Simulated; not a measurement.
# LuP3O9: field gradients as cell or settings change, part 4 of 4

More tests of how the quadrupolar parameters of LuP3O9 respond to changes of cell, atoms or settings. The cell is a computed entry of the Materials Project. Its positions were relaxed in an earlier run. Planned: a check of ecutrho_ratio; x stretched by -4 %, ions relaxed; atom 15 (O) moved by 0.10 Å; a check of method with width with chi_scale.

DFT, PBE, plane-wave PAW, default files, scalar-relativistic, as far as a step names no other. The steps go on from the part before.

**5. Settings changed: scf.occupations.method = gaussian, scf.occupations.width = 0.001, scf.initial_density.chi_scale = 0.3**

The input, input.yaml:

```yaml
crystal:
  lattice:
    - [6.9671066402, -3.3346705, 0.0]
    - [6.9671066402, 3.3346705, 0.0]
    - [-5.9889174877, 0.0, 7.8751620752]
  atoms:
    - { symbol: Lu, position: [0.3974841891, 0.8590198056, 0.356969201] }
    - { symbol: Lu, position: [0.8590198056, 0.3974841891, 0.856969201] }
    - { symbol: P, position: [0.4468006892, 0.291960169, 0.0797498043] }
    - { symbol: P, position: [0.8958671153, 0.0627031978, 0.0244976874] }
    - { symbol: P, position: [0.0627031978, 0.8958671153, 0.5244976874] }
    - { symbol: P, position: [0.8824264613, 0.6744985992, 0.6904954872] }
    - { symbol: P, position: [0.291960169, 0.4468006892, 0.5797498043] }
    - { symbol: P, position: [0.6744985992, 0.8824264613, 0.1904954872] }
    - { symbol: O, position: [0.0393421697, 0.0117328286, 0.1901105446] }
    - { symbol: O, position: [0.6296645006, 0.1265255082, 0.9744720257] }
    - { symbol: O, position: [0.1199330723, 0.4770099108, 0.6436285586] }
    - { symbol: O, position: [0.8207366532, 0.9833243948, 0.3787779269] }
    - { symbol: O, position: [0.2093437042, 0.3623045287, 0.9521010498] }
    - { symbol: O, position: [0.0117328286, 0.0393421697, 0.6901105446] }
    - { symbol: O, position: [0.895215206, 0.2442483417, 0.0074822674] }
    - { symbol: O, position: [0.2442483417, 0.895215206, 0.5074822674] }
    - { symbol: O, position: [0.505533693, 0.4788452828, 0.2314578751] }
    - { symbol: O, position: [0.4770099108, 0.1199330723, 0.1436285586] }
    - { symbol: O, position: [0.1265255082, 0.6296645006, 0.4744720257] }
    - { symbol: O, position: [0.7189064824, 0.8217976173, 0.5744581027] }
    - { symbol: O, position: [0.790918687, 0.5544572221, 0.6937004795] }
    - { symbol: O, position: [0.3623045287, 0.2093437042, 0.4521010498] }
    - { symbol: O, position: [0.4788452828, 0.505533693, 0.7314578751] }
    - { symbol: O, position: [0.9833243948, 0.8207366532, 0.8787779269] }
    - { symbol: O, position: [0.5544572221, 0.790918687, 0.1937004795] }
    - { symbol: O, position: [0.8217976173, 0.7189064824, 0.0744581027] }
kpoints:
  mp_grid: { grid: [4, 4, 3] }
scf:
  occupations: { method: gaussian, width: 0.001 }
  initial_density: { chi_scale: 0.3 }
hamiltonian:
  xc: pbe
  pseudopotentials: { kind: paw }
output:
  forces: true
  stress: true
  populations: true
  efg:
    quadrupole_moments_barn: { Lu: 3.49, O: -0.02558 }
    contact_densities: true
```

Started as:

```
$ dft run input.yaml --threads 4 --pin off --max-ram 8192MiB --backend cpu --events-out ev --progress --plain --runs-dir out
```

The log of the run:

```text
Warning: RAYON_NUM_THREADS=4 ignored (pool sized by the plan → 4); use --threads N
Lu: projections on atomic orbitals take those of the free atom [Kr 4d10] 4f14 5s2 5p6 5d1 6s2, of charge +0.00 (hamiltonian.pseudopotentials.projection_atoms); the dataset's partial waves leave at most 5.1e-5 of an orbital's norm unspanned inside its sphere
Lu: output.efg is read without spin–orbit coupling, which moves field gradients at and beside such atoms by some per cent and up to a factor of two; PAW files take it under magnetization.noncollinear and magnetization.spin_orbit
Engine: dft, x86_64-unknown-linux-gnu
Pseudopotentials: kind: paw
Pseudopotential: Lu, paw, valence charge 25, recommended cutoff 420 eV (normal), Lu.paw
Pseudopotential: P, paw, valence charge 5, recommended cutoff 420 eV (normal), P.paw
Pseudopotential: O, paw, valence charge 6, recommended cutoff 420 eV (normal), O.paw
Functional definition: PBE
  parameter kappa = 0.804
  parameter beta = 0.06672455060314922
  exchange = pbe_x(kappa = kappa, mu = beta*pi^2/3)
  correlation = pbe_c(beta = beta)
Crystal: 26 atoms, lattice volume = 365.927 Å³
Basis set: ecut = 420 eV, 7149 PW (Γ), exchange–correlation on 108×108×144 points (8 copies of the dense FFT grid, shifted against one another)
Bands: 120, of which v1, the nominal top of the filled ones, is band 94 counted from 1 (93 counted from 0)
Symmetry: 2 space group operations
Space group: Cc (ITA 9), of the structure as read, at distance tolerance 7.2e-5 Å
k-points: 17 of 48 (time reversal used)
Non-local potential: Lu, projectors of the file, l = 0: 3, l = 1: 2, l = 2: 2, l = 3: 3
Non-local potential: P, projectors of the file, l = 0: 2, l = 1: 2, l = 2: 2
Non-local potential: O, projectors of the file, l = 0: 2, l = 1: 2, l = 2: 1
PAW form: soft (Blöchl's): semilocal exchange-correlation on the pseudo side does not see the compensation charge
PAW one-centre angular grid: Lu, 590 points (default); XC on 64 Gauss nodes
PAW one-centre angular grid: P, 110 points (default); XC on 64 Gauss nodes
PAW one-centre angular grid: O, 110 points (default); XC on 64 Gauss nodes
Initial density: superposition of atomic densities (chi_scale 0.3, normalization cell, long waves kept (reshape's long-wave potential 0.41 eV rms))
Initial wavefunctions: pseudopotential atomic-orbital guess
Functional: x = pbe(κ = 0.804, μ = 0.2195149727645171), c = pbe(β = 0.06672455060314922)
SCF iter   1: F=—  HF=-44736.019402 eV  |F-HF|=—  |Δ(HF+E_count)|=         —  Δρ=5.52e-1  dr2=3.04e3  ethr=3.10e-3  ⟨swp⟩=6.9  Hψ=10723  notcnv=0  defer=239
preconditioner: auto → LDOS  [insulator: Δε(μ)=0.007 eV  Ē_g=14.203 eV  σ=0.001 eV  W_gap=0.50  n_scr=82 (ndim 8)  ℏωp=23.3 eV  f_vac=0.149  D(μ)=47.23/eV (n_scr^D=682)  ε∞_Penn≈3.7  β→1.0]
SCF iter   2: F=—  HF=-45053.142346 eV  |F-HF|=—  |Δ(HF+E_count)|=    3.17e2  Δρ=1.28e0  dr2=5.72e3  ethr=3.10e-3  ⟨swp⟩=13.9  Hψ=11303  notcnv=0  defer=437  recentre
SCF iter   3: F=—  HF=-44502.912481 eV  |F-HF|=—  |Δ(HF+E_count)|=    5.50e2  Δρ=4.66e-1  dr2=1.73e3  ethr=3.10e-3  ⟨swp⟩=4.9  Hψ=7370  notcnv=0  defer=316
SCF iter   4: F=—  HF=-44288.818936 eV  |F-HF|=—  |Δ(HF+E_count)|=    2.14e2  Δρ=2.36e-1  dr2=7.86e1  ethr=3.10e-3  ⟨swp⟩=9.5  Hψ=6288  notcnv=0  defer=302
SCF iter   5: F=—  HF=-44255.544156 eV  |F-HF|=—  |Δ(HF+E_count)|=    3.33e1  Δρ=1.61e-1  dr2=7.67e1  ethr=3.10e-3  ⟨swp⟩=10.3  Hψ=6929  notcnv=0  defer=308
SCF iter   6: F=—  HF=-44238.875411 eV  |F-HF|=—  |Δ(HF+E_count)|=    1.67e1  Δρ=8.59e-2  dr2=1.78e1  ethr=3.10e-3  ⟨swp⟩=8.0  Hψ=4906  notcnv=0  defer=321
SCF iter   7: F=—  HF=-44235.223795 eV  |F-HF|=—  |Δ(HF+E_count)|=    3.65e0  Δρ=4.24e-2  dr2=6.99e0  ethr=3.10e-3  ⟨swp⟩=7.8  Hψ=4717  notcnv=0  defer=322
SCF iter   8: F=—  HF=-44233.430168 eV  |F-HF|=—  |Δ(HF+E_count)|=    1.79e0  Δρ=1.87e-2  dr2=1.74e0  ethr=3.10e-3  ⟨swp⟩=6.5  Hψ=4206  notcnv=0  defer=319
SCF iter   9: F=—  HF=-44233.093955 eV  |F-HF|=—  |Δ(HF+E_count)|=   3.36e-1  Δρ=8.24e-3  dr2=4.47e-1  ethr=9.25e-4  ⟨swp⟩=7.7  Hψ=4001  notcnv=0  defer=321
SCF iter  10: F=—  HF=-44232.988684 eV  |F-HF|=—  |Δ(HF+E_count)|=   1.05e-1  Δρ=4.54e-3  dr2=1.01e-1  ethr=2.38e-4  ⟨swp⟩=9.1  Hψ=4039  notcnv=0  defer=311
SCF iter  11: F=—  HF=-44232.963766 eV  |F-HF|=—  |Δ(HF+E_count)|=   2.49e-2  Δρ=1.59e-3  dr2=8.81e-3  ethr=5.39e-5  ⟨swp⟩=10.7  Hψ=4525  notcnv=0  defer=310
SCF iter  12: F=—  HF=-44232.962008 eV  |F-HF|=—  |Δ(HF+E_count)|=   1.76e-3  Δρ=5.25e-4  dr2=6.32e-4  ethr=4.69e-6  ⟨swp⟩=9.8  Hψ=4596  notcnv=0  defer=310
SCF iter  13: F=—  HF=-44232.961999 eV  |F-HF|=—  |Δ(HF+E_count)|=   8.68e-6  Δρ=1.72e-4  dr2=6.79e-5  ethr=3.36e-7  ⟨swp⟩=8.2  Hψ=4145  notcnv=0  defer=312
SCF iter  14: F=—  HF=-44232.962230 eV  |F-HF|=—  |Δ(HF+E_count)|=   2.31e-4  Δρ=7.44e-5  dr2=1.27e-5  ethr=3.61e-8  ⟨swp⟩=5.7  Hψ=4194  notcnv=0  defer=308
SCF iter  15: F=—  HF=-44232.962230 eV  |F-HF|=—  |Δ(HF+E_count)|=   5.50e-7  Δρ=2.87e-5  dr2=1.72e-6  ethr=6.75e-9  ⟨swp⟩=2.9  Hψ=3368  notcnv=0  defer=305
SCF iter  16: F=—  HF=-44232.962231 eV  |F-HF|=—  |Δ(HF+E_count)|=   6.49e-7  Δρ=1.37e-5  dr2=4.63e-7  ethr=9.17e-10  ⟨swp⟩=2.6  Hψ=3956  notcnv=0  defer=305
SCF iter  17: F=-44232.962231 eV  HF=-44232.962231 eV  |F-HF|=8.37e-9  |Δ(HF+E_count)|=   4.74e-9  Δρ=4.07e-6  dr2=3.37e-8  ethr=5.32e-11  ⟨swp⟩=24.6  Hψ=18065  notcnv=0
SCF 1 converged in 17 iterations: F = -44232.962231 eV  dr2 = 3.37e-8
SCF converged after 17 iterations
Free energy (F): -44232.962231 eV
Harris-Foulkes:  -44232.962231 eV  (|F-HF|=8.37e-9)
Internal energy: -44232.962231 eV  (E = F + TS)
E sigma→0 (E₀):  -44232.962231 eV
Fermi energy:    6.155709 eV
--- Per-component energies (eV) ---
  E_band       = -956.536576
  E_kinetic    = 4503.320311
  E_local      = -26978.105793  (includes V_loc(G=0)·N_el)
  E_nonlocal   = 2201.917253
  E_hartree    = 10952.028714
  E_xc         = -2147.980980
  E_vxc        = -2594.556184  (∫ρ·V_xc dr)
  E_paw        = -21019.387751  (= ΣΔE_a)
  E_vpaw       = 6.795916  (= ΣTr[D̂ρ^β])
  E_aug_tail   = 0.045107  (compensation charges beyond the density's cutoff)
  E_ewald      = -11744.799092
  E_smearing   = -0.000000  (= −TS)
  E_closure    = -0.000000  (closes the sum)
  Σ components = -44232.962231   (vs F -44232.962231, Δ=0.00e0)
--- Forces (eV/Å), atoms counted from 1 ---
  atom   1  Lu     0.00609380    -0.00482556    -0.00416587
  atom   2  Lu     0.00609380     0.00482556    -0.00416587
  atom   3  P     -0.00859226     0.00556797     0.01066484
  atom   4  P      0.00031807     0.00189485    -0.00659627
  atom   5  P      0.00031807    -0.00189485    -0.00659627
  atom   6  P     -0.00282164    -0.00350322    -0.00563978
  atom   7  P     -0.00859226    -0.00556797     0.01066484
  atom   8  P     -0.00282164     0.00350322    -0.00563978
  atom   9  O     -0.00124845     0.00065260     0.00067692
  atom  10  O      0.00255443    -0.00182051    -0.00084752
  atom  11  O     -0.00168463     0.00155720    -0.00322081
  atom  12  O      0.00365195    -0.00121861     0.00961091
  atom  13  O     -0.00160792     0.00295566    -0.00202225
  atom  14  O     -0.00124845    -0.00065260     0.00067692
  atom  15  O     -0.00180193    -0.00072987     0.00122179
  atom  16  O     -0.00180193     0.00072987     0.00122179
  atom  17  O      0.00250891     0.00387873     0.00248276
  atom  18  O     -0.00168463    -0.00155720    -0.00322081
  atom  19  O      0.00255443     0.00182051    -0.00084752
  atom  20  O      0.00211844     0.00053654    -0.00219670
  atom  21  O      0.00069040     0.00073495     0.00018990
  atom  22  O     -0.00160792    -0.00295566    -0.00202225
  atom  23  O      0.00250891    -0.00387873     0.00248276
  atom  24  O      0.00365195     0.00121861     0.00961091
  atom  25  O      0.00069040    -0.00073495     0.00018990
  atom  26  O      0.00211844    -0.00053654    -0.00219670
  max |Σ_I F_I| component: 3.58e-4 eV/Å
--- Stress (GPa, compression-positive) ---
        3.025101       0.000000      -0.567767
        0.000000       2.428150      -0.000000
       -0.567769      -0.000000       2.182965
  P = ⅓ Tr σ = 2.5454 GPa (25.454 kbar)
--- PAW observables at the nuclei: V_zz in 10²¹ V/m², potentials from the cell's mean, atoms counted from 1 ---
  atom   1  Lu V_zz =    -6.763621   η = 0.7229   by run symmetry: allowed   C_q = -570.7673 MHz
            electrostatic potential = -13861.642893 V   contact ρ = 6964805.838493 e/Å³
  atom   2  Lu V_zz =    -6.763621   η = 0.7229   by run symmetry: allowed   C_q = -570.7673 MHz
            electrostatic potential = -13861.642893 V   contact ρ = 6964805.838493 e/Å³
  atom   3  P  V_zz =    -6.540621   η = 0.7225   by run symmetry: allowed
            electrostatic potential = -1487.623572 V   contact ρ = 16007.326582 e/Å³
  atom   4  P  V_zz =    -6.591727   η = 0.5938   by run symmetry: allowed
            electrostatic potential = -1487.561343 V   contact ρ = 16007.306036 e/Å³
  atom   5  P  V_zz =    -6.591727   η = 0.5938   by run symmetry: allowed
            electrostatic potential = -1487.561343 V   contact ρ = 16007.306036 e/Å³
  atom   6  P  V_zz =    -6.356925   η = 0.5598   by run symmetry: allowed
            electrostatic potential = -1487.653570 V   contact ρ = 16007.346147 e/Å³
  atom   7  P  V_zz =    -6.540621   η = 0.7225   by run symmetry: allowed
            electrostatic potential = -1487.623572 V   contact ρ = 16007.326582 e/Å³
  atom   8  P  V_zz =    -6.356925   η = 0.5598   by run symmetry: allowed
            electrostatic potential = -1487.653570 V   contact ρ = 16007.346147 e/Å³
  atom   9  O  V_zz =    +9.250758   η = 0.2694   by run symmetry: allowed   C_q = -5.7218 MHz
            electrostatic potential = -620.060501 V   contact ρ = 2156.260501 e/Å³
  atom  10  O  V_zz =   +13.853527   η = 0.4208   by run symmetry: allowed   C_q = -8.5687 MHz
            electrostatic potential = -618.371562 V   contact ρ = 2155.158240 e/Å³
  atom  11  O  V_zz =   +14.120855   η = 0.3650   by run symmetry: allowed   C_q = -8.7341 MHz
            electrostatic potential = -618.473208 V   contact ρ = 2154.804338 e/Å³
  atom  12  O  V_zz =   +14.546789   η = 0.3757   by run symmetry: allowed   C_q = -8.9975 MHz
            electrostatic potential = -618.445401 V   contact ρ = 2154.533903 e/Å³
  atom  13  O  V_zz =    +9.252059   η = 0.1893   by run symmetry: allowed   C_q = -5.7226 MHz
            electrostatic potential = -620.226163 V   contact ρ = 2156.221110 e/Å³
  atom  14  O  V_zz =    +9.250758   η = 0.2694   by run symmetry: allowed   C_q = -5.7218 MHz
            electrostatic potential = -620.060501 V   contact ρ = 2156.260501 e/Å³
  atom  15  O  V_zz =    +9.158444   η = 0.0127   by run symmetry: allowed   C_q = -5.6647 MHz
            electrostatic potential = -620.055489 V   contact ρ = 2156.158899 e/Å³
  atom  16  O  V_zz =    +9.158444   η = 0.0127   by run symmetry: allowed   C_q = -5.6647 MHz
            electrostatic potential = -620.055489 V   contact ρ = 2156.158899 e/Å³
  atom  17  O  V_zz =    +9.250082   η = 0.0779   by run symmetry: allowed   C_q = -5.7214 MHz
            electrostatic potential = -619.988742 V   contact ρ = 2156.294111 e/Å³
  atom  18  O  V_zz =   +14.120855   η = 0.3650   by run symmetry: allowed   C_q = -8.7341 MHz
            electrostatic potential = -618.473208 V   contact ρ = 2154.804338 e/Å³
  atom  19  O  V_zz =   +13.853527   η = 0.4208   by run symmetry: allowed   C_q = -8.5687 MHz
            electrostatic potential = -618.371562 V   contact ρ = 2155.158240 e/Å³
  atom  20  O  V_zz =    +8.782429   η = 0.1037   by run symmetry: allowed   C_q = -5.4321 MHz
            electrostatic potential = -620.092222 V   contact ρ = 2156.514095 e/Å³
  atom  21  O  V_zz =    +8.973896   η = 0.1492   by run symmetry: allowed   C_q = -5.5505 MHz
            electrostatic potential = -620.155020 V   contact ρ = 2156.401500 e/Å³
  atom  22  O  V_zz =    +9.252059   η = 0.1893   by run symmetry: allowed   C_q = -5.7226 MHz
            electrostatic potential = -620.226163 V   contact ρ = 2156.221110 e/Å³
  atom  23  O  V_zz =    +9.250082   η = 0.0779   by run symmetry: allowed   C_q = -5.7214 MHz
            electrostatic potential = -619.988742 V   contact ρ = 2156.294111 e/Å³
  atom  24  O  V_zz =   +14.546789   η = 0.3757   by run symmetry: allowed   C_q = -8.9975 MHz
            electrostatic potential = -618.445401 V   contact ρ = 2154.533903 e/Å³
  atom  25  O  V_zz =    +8.973896   η = 0.1492   by run symmetry: allowed   C_q = -5.5505 MHz
            electrostatic potential = -620.155020 V   contact ρ = 2156.401500 e/Å³
  atom  26  O  V_zz =    +8.782429   η = 0.1037   by run symmetry: allowed   C_q = -5.4321 MHz
            electrostatic potential = -620.092222 V   contact ρ = 2156.514095 e/Å³
--- Band table (eV; the first three rows and the last of 17) ---
  k-point 0: bands = ["-49.5310", "-49.5310", "-20.4627", "-20.4576", "-20.4456", "-20.4442", "-20.4336", "-20.4208", "-18.1836", "-17.7523", "-17.7251", "-16.7800", "-16.7376", "-15.7334", "-15.5808", "-15.0292", "-14.9070", "-14.7427", "-14.7192", "-14.5810", "-14.2689", "-14.1983", "-14.1217", "-14.0124", "-13.9721", "-13.9343", "-7.4651", "-6.9549", "-6.6579", "-5.4063", "-5.2150", "-4.4556", "-3.1989", "-2.4928", "-2.2614", "-2.1985", "-2.0079", "-1.9962", "-1.8330", "-1.6138", "-1.6049", "-1.5041", "-1.2759", "-1.0424", "-0.8210", "-0.4334", "-0.3717", "-0.2810", "-0.1333", "0.0916", "0.1640", "0.3747", "0.4244", "0.4621", "0.6161", "0.8032", "1.0382", "1.0616", "1.1061", "1.3215", "1.3918", "1.4429", "1.4860", "1.5959", "1.6675", "1.7294", "1.7353", "1.7919", "1.8247", "1.8283", "1.8444", "1.8513", "1.8687", "1.8791", "1.9438", "1.9907", "2.0115", "2.0367", "2.1143", "2.2091", "2.2641", "2.2654", "2.3694", "2.3910", "2.5723", "2.5752", "2.7479", "2.7990", "2.8379", "2.8921", "2.9453", "2.9510", "3.1646", "3.3070", "8.9909", "10.3146", "10.5570", "10.6417", "10.7150", "10.8679", "10.9312", "11.1895", "11.2618", "11.3780", "11.7218", "12.0141", "12.0320", "12.1244", "12.2191", "12.2880", "12.4418", "12.5474", "12.6737", "12.9341", "13.0091", "13.1540", "13.2282", "13.5041", "13.6245", "13.7206"]
[... 3 lines left out ...]
--- Löwdin populations: 26 sites ---
  site symbol       q [e]
     0     Lu     23.7656
     1     Lu     23.7656
     2      P      2.7903
     3      P      2.7856
     4      P      2.7856
     5      P      2.7886
     6      P      2.7903
     7      P      2.7886
     8      O      6.7450
     9      O      6.7337
    10      O      6.7316
    11      O      6.7349
    12      O      6.7454
    13      O      6.7450
    14      O      6.7410
    15      O      6.7410
    16      O      6.7518
    17      O      6.7316
    18      O      6.7337
    19      O      6.7484
    20      O      6.7411
    21      O      6.7454
    22      O      6.7518
    23      O      6.7349
    24      O      6.7411
    25      O      6.7484
  spilling = 0.012734 (of n_electrons = 188.000000)
```

Run time: 28 s. Hardware: 4 threads of an x86-64 CPU, shared host; peak memory 1.5 GiB.

The run ends with gap on the mesh 5.67 eV, largest force 0.015 eV/Å, pressure 2.5 GPa.

Beside the values of step 1 (V_zz in 10²¹ V/m²):

```
site   atoms  V_zz, PBE relaxed  V_zz, new settings  η, PBE relaxed  η, new settings
  Lu    1, 2              -6.76               -6.76            0.72             0.72
  P3    3, 7              -6.54               -6.54            0.72             0.72
  P4    4, 5              -6.59               -6.59            0.59             0.59
  P6    6, 8              -6.36               -6.36            0.56             0.56
  O9   9, 14               9.25                9.25            0.27             0.27
 O10  10, 19              13.85               13.85            0.42             0.42
 O11  11, 18              14.12               14.12            0.37             0.37
 O12  12, 24              14.55               14.55            0.38             0.38
 O13  13, 22               9.25                9.25            0.19             0.19
 O15  15, 16               9.16                9.16            0.01             0.01
 O17  17, 23               9.25                9.25            0.08             0.08
 O20  20, 26               8.78                8.78            0.10             0.10
 O21  21, 25               8.97                8.97            0.15             0.15
```

The sizes of the gradients above 0.15 moved by less than 0.1 % at any site. The free energy stayed within 0.1 meV/atom.

**6. Spectra that follow from step 4**

These are for the changed cell of step 4 (atom 15 (O) moved by 0.10 Å, ions not relaxed; gap on the mesh 5.68 eV, largest force 6.036 eV/Å, pressure 3.6 GPa).

¹⁷⁵Lu (I = 7/2, Q = 3490 mb) in zero field: pure quadrupole lines, for atoms at rest. Strengths are squared matrix elements for a powder, against the strongest line of the same site.

| site | count | line (MHz) | strength |
| --- | --- | --- | --- |
| Lu1 | 1 | 71.1 | 1.00 |
| Lu1 | 1 | 95.3 | 0.60 |
| Lu1 | 1 | 105 | 0.59 |
| Lu1 | 1 | 166 | 0.04 |
| Lu1 | 1 | 177 | 0.03 |
| Lu2 | 1 | 37.4 | 0.86 |
| Lu2 | 1 | 49.6 | 1.00 |
| Lu2 | 1 | 77.6 | 0.60 |
| Lu2 | 1 | 87.0 | 0.06 |

**7. Outcome**

The summary covers parts 1 to 4.

| quantity | value |
| --- | --- |
| state (step 1) | gap on the mesh 5.67 eV, largest force 0.015 eV/Å, pressure 2.5 GPa |
| V_zz by site, step 1 (10²¹ V/m²) | O12 14.55, Lu -6.76, P4 -6.59 (the largest of each element) |
| largest C_Q in size, step 1 | 571 MHz, ¹⁷⁵Lu at Lu |
| step 2 (basis.ecutrho_ratio = 8) against step 1 | less than 0.1 % at any site |
| step 3 (x stretched by -4 %, ions relaxed) against step 1 | 1.1 % in the median, 40 % at the site that moves most (small gradients counted from 0.15; Lu, -6.76 to -9.48) |
| step 4 (atom 15 (O) moved by 0.10 Å) against step 1 | 0.3 % in the median, 36 % at the site that moves most (small gradients counted from 0.15; Lu, -6.76 to 4.35), with a change of sign at Lu |
| step 5 (scf.occupations.method = gaussian, scf.occupations.width = 0.001, scf.initial_density.chi_scale = 0.3) against step 1 | less than 0.1 % at any site |

The largest gradient sits at O12 (2 P at 1.60 Å, angle 141°). Against step 1, step 3 (x stretched by -4 %, ions relaxed) moves the gradients by up to 40 % at the worst site (1.1 % in the median). Against step 1, step 4 (atom 15 (O) moved by 0.10 Å) moves the gradients by up to 36 % in size at the worst site (0.3 % in the median). For step 4: the highest ¹⁷⁵Lu quadrupole line lies at 177 MHz, for nuclei at rest; thermal motion mostly lowers such lines a little. The gap, too, lacks spin–orbit coupling.

These are semilocal Kohn-Sham gaps, which aren't the measured quantity. Such gaps usually fall short of the measured ones.
